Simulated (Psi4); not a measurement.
# BrCl (bromine chloride): HSE06/def2-TZVPPD

Aim: the vertical electron affinity of BrCl (bromine chloride) at HSE06/def2-TZVPPD, from 2 runs. 

Program for the calculation: Psi4 1.11.

2 further runs of the same task are left out: 2 set aside as unsound or not needed.

**What was measured.**

From NIST CCCBDB, for the gas: dipole moment 0.52 D.

The runs below are set against these values where they give the same quantity.

**1. The structure to begin with**

BrCl: 2 atoms, total charge 0, spin state singlet. As SMILES, `ClBr`. The bond length is the measured one.

Bond lengths: Cl1–Br2 2.136 Å.

**2. A single-point energy at HSE06/def2-TZVPPD**

The input, job.py:

```python
import psi4

psi4.set_memory('1600 MB')
psi4.set_num_threads(1)
psi4.core.set_output_file('psi4.out', False)

geom = psi4.geometry("""
Cl
Br 1 2.136065
units angstrom
symmetry c1
""")

options = {'basis': 'def2-TZVPPD', 'puream': True, 'e_convergence': 1e-09, 'd_convergence': 1e-08, 'scf_type': 'pk', 'dft_radial_points': 99, 'dft_spherical_points': 590}
psi4.set_options(options)

energy_value, wavefunction = psi4.energy("HSE06", return_wfn=True)
psi4.oeprop(wavefunction, "LOWDIN_CHARGES", "MULLIKEN_CHARGES", "WIBERG_LOWDIN_INDICES", title="HSE06")
print(f'HSE06 energy: {energy_value:.10f} Eh')
for k, v in sorted(psi4.core.scalar_variables().items()):
    print(f'{k:45s} {v:18.10f}')
```

On the command line:

```
python job.py
```

psi4.out:

```text
[...]
  Running in c1 symmetry.
[...]
  Nuclear repulsion =  147.402087646513593
[...]
  Multiplicity = 1
[...]
  Nalpha       = 26
  Nbeta        = 26
[...]
    Number of basis functions: 108
[...]
   @RKS iter   1: -3033.60757242289037   -1.25640e+00   1.37618e-02 DIIS/ADIIS
[...]
   @RKS iter  10: -3033.90008133695255   -7.54881e-11   7.67097e-09 DIIS
[...]
    Orbital Energies [Eh]
    ---------------------
    Doubly Occupied:
       1A   -483.305306     2A   -101.742061     3A    -62.695981
       4A    -56.462923     5A    -56.457222     6A    -56.457222
       7A     -9.557795     8A     -8.818277     9A     -7.292700
      10A     -7.280517    11A     -7.280517    12A     -6.630465
      13A     -6.612643    14A     -6.612643    15A     -2.712745
      16A     -2.707692    17A     -2.707692    18A     -2.693165
      19A     -2.693165    20A     -0.905362    21A     -0.754229
      22A     -0.451064    23A     -0.389423    24A     -0.389423
      25A     -0.293480    26A     -0.293480
[...]
  @RKS Final Energy: -3033.90008133695255
   => Energetics <=
    Nuclear Repulsion Energy =            147.4020876465135927
    One-Electron Energy =               -4510.3239582819533098
    Two-Electron Energy =                1419.6541620806819992
    DFT Exchange-Correlation Energy =     -90.6323727821956311
    Empirical Dispersion Energy =           0.0000000000000000
    VV10 Nonlocal Energy =                  0.0000000000000000
    Total Energy =                      -3033.9000813369530078
[...]
 Multipole Moments:
 ------------------------------------------------------------------------------------
     Multipole            Electronic (a.u.)      Nuclear  (a.u.)        Total (a.u.)
 ------------------------------------------------------------------------------------
 L = 1.  Multiply by 2.5417464519 to convert [e a0] to [Debye]
 Dipole X            :         -0.0000000            0.0000000           -0.0000000
 Dipole Y            :         -0.0000000            0.0000000           -0.0000000
 Dipole Z            :          4.3508257           -4.1717849            0.1790408
 Magnitude           :                                                    0.1790408
[...]
  Mulliken Charges: (a.u.)
   Center  Symbol    Alpha    Beta     Spin     Total
       1    CL     8.54066  8.54066  0.00000 -0.08133
       2    BR    17.45934 17.45934  0.00000  0.08133
   Total alpha = 26.00000, Total beta = 26.00000, Total charge = -0.00000
  Lowdin Charges: (a.u.)
   Center  Symbol    Alpha    Beta     Spin     Total
       1    CL     8.56337  8.56337  0.00000 -0.12673
       2    BR    17.43663 17.43663  0.00000  0.12673
  Total alpha = 26.00000, Total beta = 26.00000, Total charge =  0.00000
[...]
```

Standard output:

```text
HSE06 energy: -3033.9000813370 Eh
CURRENT ENERGY                                  -3033.9000813370
CURRENT REFERENCE ENERGY                        -3033.9000813370
DD SOLVATION ENERGY                                 0.0000000000
DFT FUNCTIONAL TOTAL ENERGY                     -3033.9000813370
DFT TOTAL ENERGY                                -3033.9000813370
DFT VV10 ENERGY                                     0.0000000000
DFT XC ENERGY                                     -90.6323727822
GRID ELECTRONS ALPHA                               25.9999997963
GRID ELECTRONS BETA                                25.9999997963
GRID ELECTRONS TOTAL                               51.9999995925
NUCLEAR REPULSION ENERGY                          147.4020876465
ONE-ELECTRON ENERGY                             -4510.3239582820
PCM POLARIZATION ENERGY                             0.0000000000
PE ENERGY                                           0.0000000000
SCF ITERATION ENERGY                            -3033.9000813370
SCF ITERATIONS                                     10.0000000000
SCF TOTAL ENERGY                                -3033.9000813370
TWO-ELECTRON ENERGY                              1419.6541620807
XC GRID RADIAL POINTS                              99.0000000000
XC GRID SPHERICAL POINTS                          590.0000000000
XC GRID TOTAL POINTS                           113686.0000000000
```

It took 20 s on 1 thread of AMD EPYC 7R43 (Zen 3), shared host; peak memory 0.72 GiB.

**3. The doublet anion**

The input, job.py:

```python
import psi4

psi4.set_memory('1600 MB')
psi4.set_num_threads(1)
psi4.set_output_file('run.log', False)

mol = psi4.geometry("""
-1 2
Cl
Br 1 2.136065
symmetry c1
""")

psi4.set_options({
    'basis': 'def2-TZVPPD',
    'reference': 'uks',
    'puream': True,
    'e_convergence': 1e-09,
    'd_convergence': 1e-08,
    'scf_type': 'pk',
    'dft_radial_points': 99,
    'dft_spherical_points': 590,
    'maxiter': 100,
})

E, wfn = psi4.energy('hse06', molecule=mol, return_wfn=True)
print(f'hse06 energy: {E:.10f} Eh')
```

On the command line:

```
python job.py
```

run.log:

```text
[...]
  Running in c1 symmetry.
[...]
  Nuclear repulsion =  147.402087646513593
[...]
  Multiplicity = 2
[...]
  Nalpha       = 27
  Nbeta        = 26
[...]
    Number of basis functions: 108
[...]
   @UKS iter   1: -3033.51623208776573   -1.16506e+00   1.47756e-02 DIIS/ADIIS
[...]
   @UKS iter  12: -3033.94493683665314   -3.77440e-11   6.64380e-09 DIIS
[...]
   @S^2 Observed:                7.526088353E-01
[...]
    Orbital Energies [Eh]
    ---------------------
    Alpha Occupied:
       1A   -483.030688     2A   -101.464195     3A    -62.422745
       4A    -56.188701     5A    -56.184542     6A    -56.184542
       7A     -9.284062     8A     -8.547410     9A     -7.018198
      10A     -7.007650    11A     -7.007650    12A     -6.356049
      13A     -6.343925    14A     -6.343925    15A     -2.438622
      16A     -2.435164    17A     -2.435164    18A     -2.426035
      19A     -2.426035    20A     -0.656212    21A     -0.511356
      22A     -0.216537    23A     -0.149288    24A     -0.149288
      25A     -0.054780    26A     -0.054780    27A      0.044711
    Alpha Virtual:
[...]
  @UKS Final Energy: -3033.94493683665314
   => Energetics <=
    Nuclear Repulsion Energy =            147.4020876465135927
    One-Electron Energy =               -4524.1755574329881711
    Two-Electron Energy =                1433.6927682160157929
    DFT Exchange-Correlation Energy =     -90.8642352661943846
    Empirical Dispersion Energy =           0.0000000000000000
    VV10 Nonlocal Energy =                  0.0000000000000000
    Total Energy =                      -3033.9449368366531417
[...]
 Multipole Moments:
 ------------------------------------------------------------------------------------
     Multipole            Electronic (a.u.)      Nuclear  (a.u.)        Total (a.u.)
 ------------------------------------------------------------------------------------
 L = 1.  Multiply by 2.5417464519 to convert [e a0] to [Debye]
 Dipole X            :         -0.0000000            0.0000000           -0.0000000
 Dipole Y            :         -0.0000000            0.0000000           -0.0000000
 Dipole Z            :          4.6857884           -4.1717849            0.5140035
 Magnitude           :                                                    0.5140035
[...]
```

On the terminal:

```text
hse06 energy: -3033.9449368367 Eh
```

It took 30 s on 1 thread of AMD EPYC 7R43 (Zen 3), shared host; peak memory 0.72 GiB.

**4. Outcome**

Level: HSE06/def2-TZVPPD.

| quantity | value |
| --- | --- |
| singlet BrCl: total energy | -3033.90008 Eh |
| singlet BrCl: dipole moment | 0.46 D |
| singlet BrCl: HOMO energy | -7.99 eV |
| singlet BrCl: LUMO energy | -3.80 eV |
| singlet BrCl: HOMO–LUMO gap | 4.18 eV |
| doublet anion: total energy | -3033.94494 Eh |
| doublet anion: HOMO energy (highest over α and β) | 1.22 eV |
| doublet anion: LUMO energy (lowest over α and β) | 3.03 eV |
| doublet anion: ⟨S²⟩ | 0.753 |
| vertical electron affinity (to the doublet anion) | 1.221 eV |

At fixed nuclei the extra electron is bound by 1.22 eV (28 kcal/mol). At HSE06/def2-TZVPPD: The measured dipole moment is 0.52 D (NIST CCCBDB); the computed value is 0.06 D (12 %) too low. The HOMO (doublet anion) lies at positive energy, 1.22 eV; only total energies tell whether the electron is bound.
